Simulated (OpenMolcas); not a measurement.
# Ru³⁺ among point charges: CASSCF levels and susceptibility

How does a field of 6 point charges split the states of Ru³⁺, and what χT follows?

Program: OpenMolcas 26.06. Level of theory: state-averaged CASSCF, spin-orbit coupling by RASSI with atomic mean-field integrals. These are calculated values, not measurements, unless marked.

1 further run of the same task is left out (it didn't finish).

## 1. Starting point

| Property | Result |
| --- | --- |
| Species | Ru³⁺ (ruthenium, Z = 44, 41 electrons) |
| Basis | ANO-RCC-VDZP [6s5p3d1f], 43 functions |
| Scalar Hamiltonian | DKH2, point nucleus |
| Inactive shells | 1s 2s 2p 3s 3p 3d 4s 4p |
| Active space | 5 electrons in 5 orbitals (4d) |
| Some configurations of this space | 4d5 |
| Orbitals | optimised for each spin and parity, averaged over all roots |

Outer shells as boxes (Hund's rule):

4d5
```
4d [↑ ][↑ ][↑ ][↑ ][↑ ]
```

The ion sits among 6 point charges of -1.7 e arranged as a trigonal antiprism (D3d), 1.82 Å from the ion, with a polar angle of 58.6° against the regular 54.74°. The active orbitals were held to one l.

The work runs as a chain of OpenMolcas steps in one folder; each step below is one input file. Labels, J, g values, rates, χT and fits are worked out afterwards by a script from the matrices that RASSI stores. The input lists half of the charges; inversion (Group=XYZ) makes the rest.

## 2. GATEWAY and SEWARD: basis and integrals

File a.inp:

```
&GATEWAY
Coord
1

Ru 0.0 0.0 0.0
Basis=ANO-RCC-VDZP
Group=XYZ
NoMove
AngMom=0.0 0.0 0.0
AMFI
XField
3 Angstrom 0
0.000000 1.552918 0.949129 -1.700000
1.344866 -0.776459 0.949129 -1.700000
1.344866 0.776459 -0.949129 -1.700000
&SEWARD
```

On the command line:

```sh
> OMP_NUM_THREADS=1 MOLCAS_MEM=1689 MOLCAS_PROJECT=a pymolcas a.inp > a.log
```

The log of the run:

```text
Basis set label: RU.ANO-RCC...6S5P3D1F.

      Electronic valence basis set:
      ------------------
      Associated Effective Charge  44.000000 au
      Associated Actual Charge     44.000000 au
      Nuclear Model: Point charge

      Shell  nPrim  nBasis  Cartesian Spherical Contaminant
         s      21       6        X
         p      18       5        X
         d      13       3                 X
         f       6       1                 X
                  Relativistic Douglas-Kroll-Hess integrals:
                    - DKH order of Hamiltonian: 2
                    - DKH order of Properties : 0
                  Atomic mean-field integrals
```

## 3. CASSCF: sextets of even parity, 1 root

File a.inp:

```
&RASSCF
FileOrb=start.orb
Symmetry=1
Spin=6
nActEl=5 0 0
Inactive=9 9
Ras2=5 0
CIRoot=1 1 1
SDav=1
CIMx=300
Iter=120 100
PrWF=0.3
OrbListing=Nothing
MaxOrb=0
SupSym
1
15 4 5 6 7 8 10 11 12 13 14 17 18 19 20 21
0
>>> COPY $Project.JobIph JOB001
```

On the command line:

```sh
> OMP_NUM_THREADS=1 MOLCAS_MEM=1689 MOLCAS_PROJECT=a pymolcas a.inp > a.log
```

start.orb holds the contracted functions of the basis, ordered by shell, or the orbitals of the step before.

The log of the run, cut to the lines that bear on the results:

```text
[...]
      Number of active orbitals                  5
[...]
      Spin quantum number                      2.5
[...]
      Active orbitals                            5   0
[...]
      Number of CSFs                             1
      Number of root(s) required                 1
[...]
      Convergence after  8 iterations
[...]
      Natural orbitals and occupation numbers for root  1
      sym 1:   1.000000   1.000000   1.000000   1.000000   1.000000
::    RASSCF root number  1 Total energy:  -4534.50313434
```

## 4. Reference wave functions, quartets of even parity, 24 roots

File a.inp:

```
&RASSCF
FileOrb=start.orb
Symmetry=1
Spin=4
nActEl=5 0 0
Inactive=9 9
Ras2=5 0
CIRoot=24 24 1
SDav=24
CIMx=300
Iter=120 100
PrWF=0.3
OrbListing=Nothing
MaxOrb=0
SupSym
1
15 4 5 6 7 8 10 11 12 13 14 17 18 19 20 21
0
>>> COPY $Project.JobIph JOB002
```

The log of the run, cut to the lines that bear on the results:

```text
[...]
      Number of active orbitals                  5
[...]
      Spin quantum number                      1.5
[...]
      Active orbitals                            5   0
[...]
      Number of CSFs                            24
      Number of root(s) required                24
[...]
      Convergence after  7 iterations
[...]
      Natural orbitals and occupation numbers for root  1
      sym 1:   1.148690   0.853140   1.000359   0.174977   1.822834
      Natural orbitals and occupation numbers for root  2
      sym 1:   1.142940   0.171897   1.821419   0.857060   1.006684
      Natural orbitals and occupation numbers for root  3
      sym 1:   1.486242   0.513758   1.000000   0.513758   1.486242
::    RASSCF root number  1 Total energy:  -4534.43475339
::    RASSCF root number  2 Total energy:  -4534.43475335
::    RASSCF root number  3 Total energy:  -4534.43039168
[...]
::    RASSCF root number 21 Total energy:  -4534.27872760
::    RASSCF root number 22 Total energy:  -4534.26045038
::    RASSCF root number 23 Total energy:  -4534.25071319
::    RASSCF root number 24 Total energy:  -4534.25071312
```

## 5. CASSCF: doublets of even parity, 75 roots

File a.inp:

```
&RASSCF
FileOrb=start.orb
Symmetry=1
Spin=2
nActEl=5 0 0
Inactive=9 9
Ras2=5 0
CIRoot=75 75 1
SDav=75
CIMx=300
Iter=120 100
PrWF=0.3
OrbListing=Nothing
MaxOrb=0
SupSym
1
15 4 5 6 7 8 10 11 12 13 14 17 18 19 20 21
0
>>> COPY $Project.JobIph JOB003
```

The log of the run, cut to the lines that bear on the results:

```text
[...]
      Number of active orbitals                  5
[...]
      Spin quantum number                      0.5
[...]
      Active orbitals                            5   0
[...]
      Number of CSFs                            75
      Number of root(s) required                75
[...]
      Convergence after  7 iterations
[...]
      Natural orbitals and occupation numbers for root  1
      sym 1:   1.937749   0.034933   1.941524   0.065792   1.020002
      Natural orbitals and occupation numbers for root  2
      sym 1:   1.020342   0.051796   1.933499   0.048656   1.945706
      Natural orbitals and occupation numbers for root  3
      sym 1:   1.956032   0.042435   1.003065   0.042435   1.956032
::    RASSCF root number  1 Total energy:  -4534.42043271
::    RASSCF root number  2 Total energy:  -4534.42043268
::    RASSCF root number  3 Total energy:  -4534.41797521
[...]
::    RASSCF root number 27 Total energy:  -4534.30271305
::    RASSCF root number 28 Total energy:  -4534.30200543
::    RASSCF root number 29 Total energy:  -4534.29096084
::    RASSCF root number 30 Total energy:  -4534.29042756
```

## 6. State interaction with spin-orbit coupling

File a.inp:

```
&RASSI
NrOfJobIphs=3 1 24 75
1
1 2 3 4 5 6 7 8 9 10 11 12 13 14 15 16 17 18 19 20 21 22 23 24
1 2 3 4 5 6 7 8 9 10 11 12 13 14 15 16 17 18 19 20 21 22 23 24 25 26 27
28 29 30 31 32 33 34 35 36 37 38 39 40 41 42 43 44 45 46 47 48 49 50 51
52 53 54 55 56 57 58 59 60 61 62 63 64 65 66 67 68 69 70 71 72 73 74 75
IphNames
JOB001
JOB002
JOB003
EJob
SpinOrbit
DIPRint=1.0
SOCoupling=1000.0
Subsets=2
Property=9
'ANGMOM' 1 'ANGMOM' 2 'ANGMOM' 3 'MLTPL  1' 1 'MLTPL  1' 2 'MLTPL  1' 3
'AMFI' 1 'AMFI' 2 'AMFI' 3
SOProperty=3
'ANGMOM' 1 'ANGMOM' 2 'ANGMOM' 3
```

The log of the run:

```text
SPIN-FREE ENERGIES:
  (Shifted by EMIN (a.u.) =      -4534.5031343369)

 SF State       Relative EMIN(au)   Rel lowest level(eV)    D:o, cm**(-1)      L_eff

     1             0.0000000000        0.0000000000              0.0000         0.0
     2             0.0683809481        1.8607403912          15007.8834         3.1
     3             0.0683809874        1.8607414591          15007.8920         3.1
     4             0.0727426572        1.9794285415          15965.1679         3.1
    26             0.0827016265        2.2504259020          18150.9090         4.5
    27             0.0827016566        2.2504267206          18150.9156         4.5
    28             0.0851591271        2.3172979008          18690.2680         4.6
     5             0.0922127223        2.5092360038          20238.3532         3.5
     6             0.0922127380        2.5092364318          20238.3567         3.5
     7             0.0996975558        2.7129086995          21881.0843         3.5
     8             0.1185665333        3.2263597334          26022.3462         3.8
     9             0.1185665507        3.2263602057          26022.3500         3.8
    10             0.1214615867        3.3051381504          26657.7370         4.0
    29             0.1258203377        3.4237458072          27614.3722         4.9
    30             0.1270082214        3.4560697703          27875.0826         5.4
    31             0.1270082566        3.4560707271          27875.0903         5.4
    32             0.1322262514        3.5980596000          29020.3078         5.4
    11             0.1333180487        3.6277689157          29259.9296         2.9
    12             0.1333180487        3.6277689157          29259.9296         2.9
    33             0.1336476832        3.6367387276          29332.2760         4.9
    34             0.1336476885        3.6367388721          29332.2772         4.9
    13             0.1337999067        3.6408809399          29365.6852         2.9
    35             0.1352046457        3.6791058364          29673.9898         4.8
    36             0.1439572189        3.9172754871          31594.9576         4.9
    37             0.1439572214        3.9172755543          31594.9581         4.9
    14             0.1480740741        4.0293008243          32498.5028         2.3
    15             0.1480740793        4.0293009635          32498.5040         2.3
    38             0.1602775268        4.3613736891          35176.8511         3.9
    39             0.1675826286        4.5601556362          36780.1356         4.1
    40             0.1675826773        4.5601569608          36780.1463         4.1
    41             0.1686611137        4.5895027095          37016.8358         5.7
    16             0.1753440728        4.7713552914          38483.5757         2.3
    17             0.1753441138        4.7713564070          38483.5847         2.3
    42             0.1758661895        4.7855628099          38598.1671         4.4
    43             0.1758661960        4.7855629863          38598.1685         4.4
    44             0.1805413825        4.9127812920          39624.2534         4.8
    45             0.1805414035        4.9127818628          39624.2580         4.8
    46             0.1807999961        4.9198185275          39681.0125         5.2
    18             0.1844506325        5.0191574039          40482.2346         2.6
    47             0.1850826518        5.0363555261          40620.9468         3.6
Eigenvalues of complex Hamiltonian:
   -----------------------------------
  (Shifted by EMIN (a.u.) =      -4534.5031343369)

 SO State       Relative EMIN(au)   Rel lowest level(eV)    D:o, cm**(-1)     J-value

     1            -0.0013151520        0.0000000000              0.0000         2.5
     2            -0.0013151520        0.0000000000              0.0000         2.5
     3            -0.0012944144        0.0005642972              4.5514         2.1
     4            -0.0012944144        0.0005642972              4.5514         2.1
     5            -0.0012622163        0.0014404516             11.6180         1.2
     6            -0.0012622163        0.0014404516             11.6180         1.2
     7             0.0623443529        1.7322633746          13971.6464         3.2
     8             0.0623443529        1.7322633746          13971.6464         3.2
     9             0.0657603237        1.8252166768          14721.3653         3.3
    10             0.0657603237        1.8252166768          14721.3653         3.3
    11             0.0668252746        1.8541954664          14955.0950         3.0
    12             0.0668252746        1.8541954664          14955.0950         3.0
    13             0.0676029356        1.8753566995          15125.7719         3.1
    14             0.0676029356        1.8753566995          15125.7719         3.1
    15             0.0713988520        1.9786488465          15958.8792         2.5
    16             0.0713988520        1.9786488465          15958.8792         2.5
    17             0.0716362933        1.9851099539          16010.9916         2.4
    18             0.0716362933        1.9851099539          16010.9916         2.4
    19             0.0812297012        2.2461598813          18116.5012         3.5
    20             0.0812297012        2.2461598813          18116.5012         3.5
    21             0.0841651875        2.3260385340          18760.7660         3.6
    22             0.0841651875        2.3260385340          18760.7660         3.6
    23             0.0848021623        2.3433715020          18900.5658         3.2
    24             0.0848021623        2.3433715020          18900.5658         3.2
    25             0.0909701182        2.5112101300          20254.2756         2.8
    26             0.0909701182        2.5112101300          20254.2756         2.8
    27             0.0924812270        2.5523294973          20585.9257         2.5
    28             0.0924812270        2.5523294973          20585.9257         2.5
    29             0.0926985228        2.5582424160          20633.6166         2.9
    30             0.0926985228        2.5582424160          20633.6166         2.9
    31             0.0943695282        2.6037127885          21000.3599         3.1
    32             0.0943695282        2.6037127885          21000.3599         3.1
    33             0.0988612665        2.7259392154          21986.1825         3.6
    34             0.0988612665        2.7259392154          21986.1825         3.6
    35             0.0992827875        2.7374093867          22078.6957         3.4
    36             0.0992827875        2.7374093867          22078.6957         3.4
    37             0.1151867522        3.1701783121          25569.2125         3.8
    38             0.1151867522        3.1701783121          25569.2125         3.8
    39             0.1156402705        3.1825191748          25668.7482         3.7
    40             0.1156402705        3.1825191748          25668.7482         3.7
    41             0.1164101003        3.2034673110          25837.7063         3.7
Weights of the five most important spin-orbit-free states for each spin-orbit state.

 SO State  Total energy (au)           Spin-free states, spin, and weights
 -------------------------------------------------------------------------------------------------------
    1        -0.001315       1 2.5  0.9856    4 1.5  0.0069    2 1.5  0.0022    3 1.5  0.0022   18 1.5  0.0012
    2        -0.001315       1 2.5  0.9856    4 1.5  0.0069    2 1.5  0.0022    3 1.5  0.0022   18 1.5  0.0012
    3        -0.001294       1 2.5  0.9861    4 1.5  0.0046    3 1.5  0.0031    2 1.5  0.0031   18 1.5  0.0008
    4        -0.001294       1 2.5  0.9861    4 1.5  0.0046    3 1.5  0.0031    2 1.5  0.0031   18 1.5  0.0008
    5        -0.001262       1 2.5  0.9865    3 1.5  0.0050    2 1.5  0.0050   17 1.5  0.0010   16 1.5  0.0010
    6        -0.001262       1 2.5  0.9865    3 1.5  0.0050    2 1.5  0.0050   17 1.5  0.0010   16 1.5  0.0010
    7         0.062344       2 1.5  0.3097    3 1.5  0.3097   26 0.5  0.1012   27 0.5  0.1012    4 1.5  0.0867
    8         0.062344       2 1.5  0.3097    3 1.5  0.3097   26 0.5  0.1012   27 0.5  0.1012    4 1.5  0.0867
    9         0.065760       2 1.5  0.4212    3 1.5  0.4212    4 1.5  0.0506   27 0.5  0.0417   26 0.5  0.0417
   10         0.065760       2 1.5  0.4212    3 1.5  0.4212    4 1.5  0.0506   27 0.5  0.0417   26 0.5  0.0417
   11         0.066825       2 1.5  0.4082    3 1.5  0.4082    4 1.5  0.1140   28 0.5  0.0474    1 2.5  0.0062
   12         0.066825       2 1.5  0.4082    3 1.5  0.4082    4 1.5  0.1140   28 0.5  0.0474    1 2.5  0.0062
```

These steps took 51 s in all on 1 thread, shared host.

Spin-free states, with their symmetry labels:

```tsv
state	degeneracy	E (cm-1)	free-ion L (%)
6A1	1	0	S (100)
4E	2	15008	G (56)
4A2	1	15965	G (59)
2E	2	18151	I (31)
2A1	1	18690	I (34)
4E	2	20238	G (59)
4A1	1	21881	G (59)
4E	2	26022	G (90)
4A1	1	26658	G (99)
2A2	1	27614	I (56)
2E	2	27875	I (57)
2A2	1	29020	I (63)
4E	2	29260	D (57)
2E	2	29332	I (49)
4A1	1	29366	D (60)
2A1	1	29674	I (47)
2E	2	31595	I (45)
4E	2	32499	D (82)
2A2	1	35177	F (42)
2E	2	36780	F (28)
2A1	1	37017	I (86)
4E	2	38484	P (45)
2E	2	38598	I (35)
2E	2	39624	I (42)
```

With spin-orbit coupling:

```csv
E (cm-1),Degeneracy,Label,2S+1,g
0.0,2,E1/2,6,1.94 5.96 5.96
4.6,2,E3/2,6,0.00 0.00 5.99
11.6,2,E1/2,6,0.03 0.03 9.92
13972,2,E1/2,4,1.96 1.96 2.79
14721,2,E3/2,4,0.00 0.00 2.03
14955,2,E1/2,4,1.22 1.22 1.86
15126,2,E1/2,4,1.38 2.44 2.44
15959,2,E1/2,4,1.95 2.97 2.97
16011,2,E3/2,4,0.00 0.00 5.52
18117,2,E1/2,2,1.58 1.79 1.79
18761,2,E3/2,2,0.00 0.00 1.08
18901,2,E1/2,2,1.02 1.19 1.19
20254,2,E1/2,4,1.34 2.24 2.24
20586,2,E1/2,4,0.04 0.04 8.15
20634,2,E3/2,4,0.00 0.00 4.34
21000,2,E1/2,4,1.02 1.27 1.27
21986,2,E1/2,4,1.83 3.71 3.71
22079,2,E3/2,4,0.00 0.00 5.36
25569,2,E1/2,4,1.39 1.39 3.93
25669,2,E3/2,4,0.00 0.00 1.58
25838,2,E1/2,4,1.38 3.31 3.31
26017,2,E1/2,4,0.56 2.32 2.32
26380,2,E1/2,4,2.32 2.97 2.97
26408,2,E3/2,4,0.00 0.00 5.01
```

The table of states holds 24 of 67 computed; the rest, higher up, is left out. Principal g values are given for doublets only; a zero marks a field direction without first-order Zeeman splitting.

Powder χT (cm³ K/mol): 3.45 at 2 K, 4.04 at 5 K, 4.25 at 10 K, 4.33 at 20 K, 4.35 at 50 K, 4.36 at 100 K, 4.36 at 150 K, 4.36 at 200 K, 4.36 at 250 K, 4.36 at 300 K.

## 7. Summary of results

| quantity | value |
| --- | --- |
| method | CASSCF |
| spin-free ground state | 6A1, 1-fold in its orbital part |
| lowest level | 2-fold E1/2, g = 1.94, 5.96, 5.96 |
| next level | 4.6 cm⁻¹ |
| χT at 300 K | 4.36 cm³ K/mol |
| effective moment at 300 K | 5.90 μB |

What this shows: The spin-free ground state (6A1) comes to 100 % from free-ion S terms and keeps the highest spin of the shell. χT at 300 K is 4.36, against 4.39 cm³ K/mol for the spin alone, as a half-filled shell (L = 0) has no orbital moment. An active space of the d shell alone favours high spin; real ions in strong fields can be low spin. The field of point charges can differ much from that of real complexes. With metal d orbitals alone active, the gaps between spin states are rough; where two lie within a few thousand cm-1, their order is open. Point charges carry no covalency, so the field is a model and not that of real ligands.
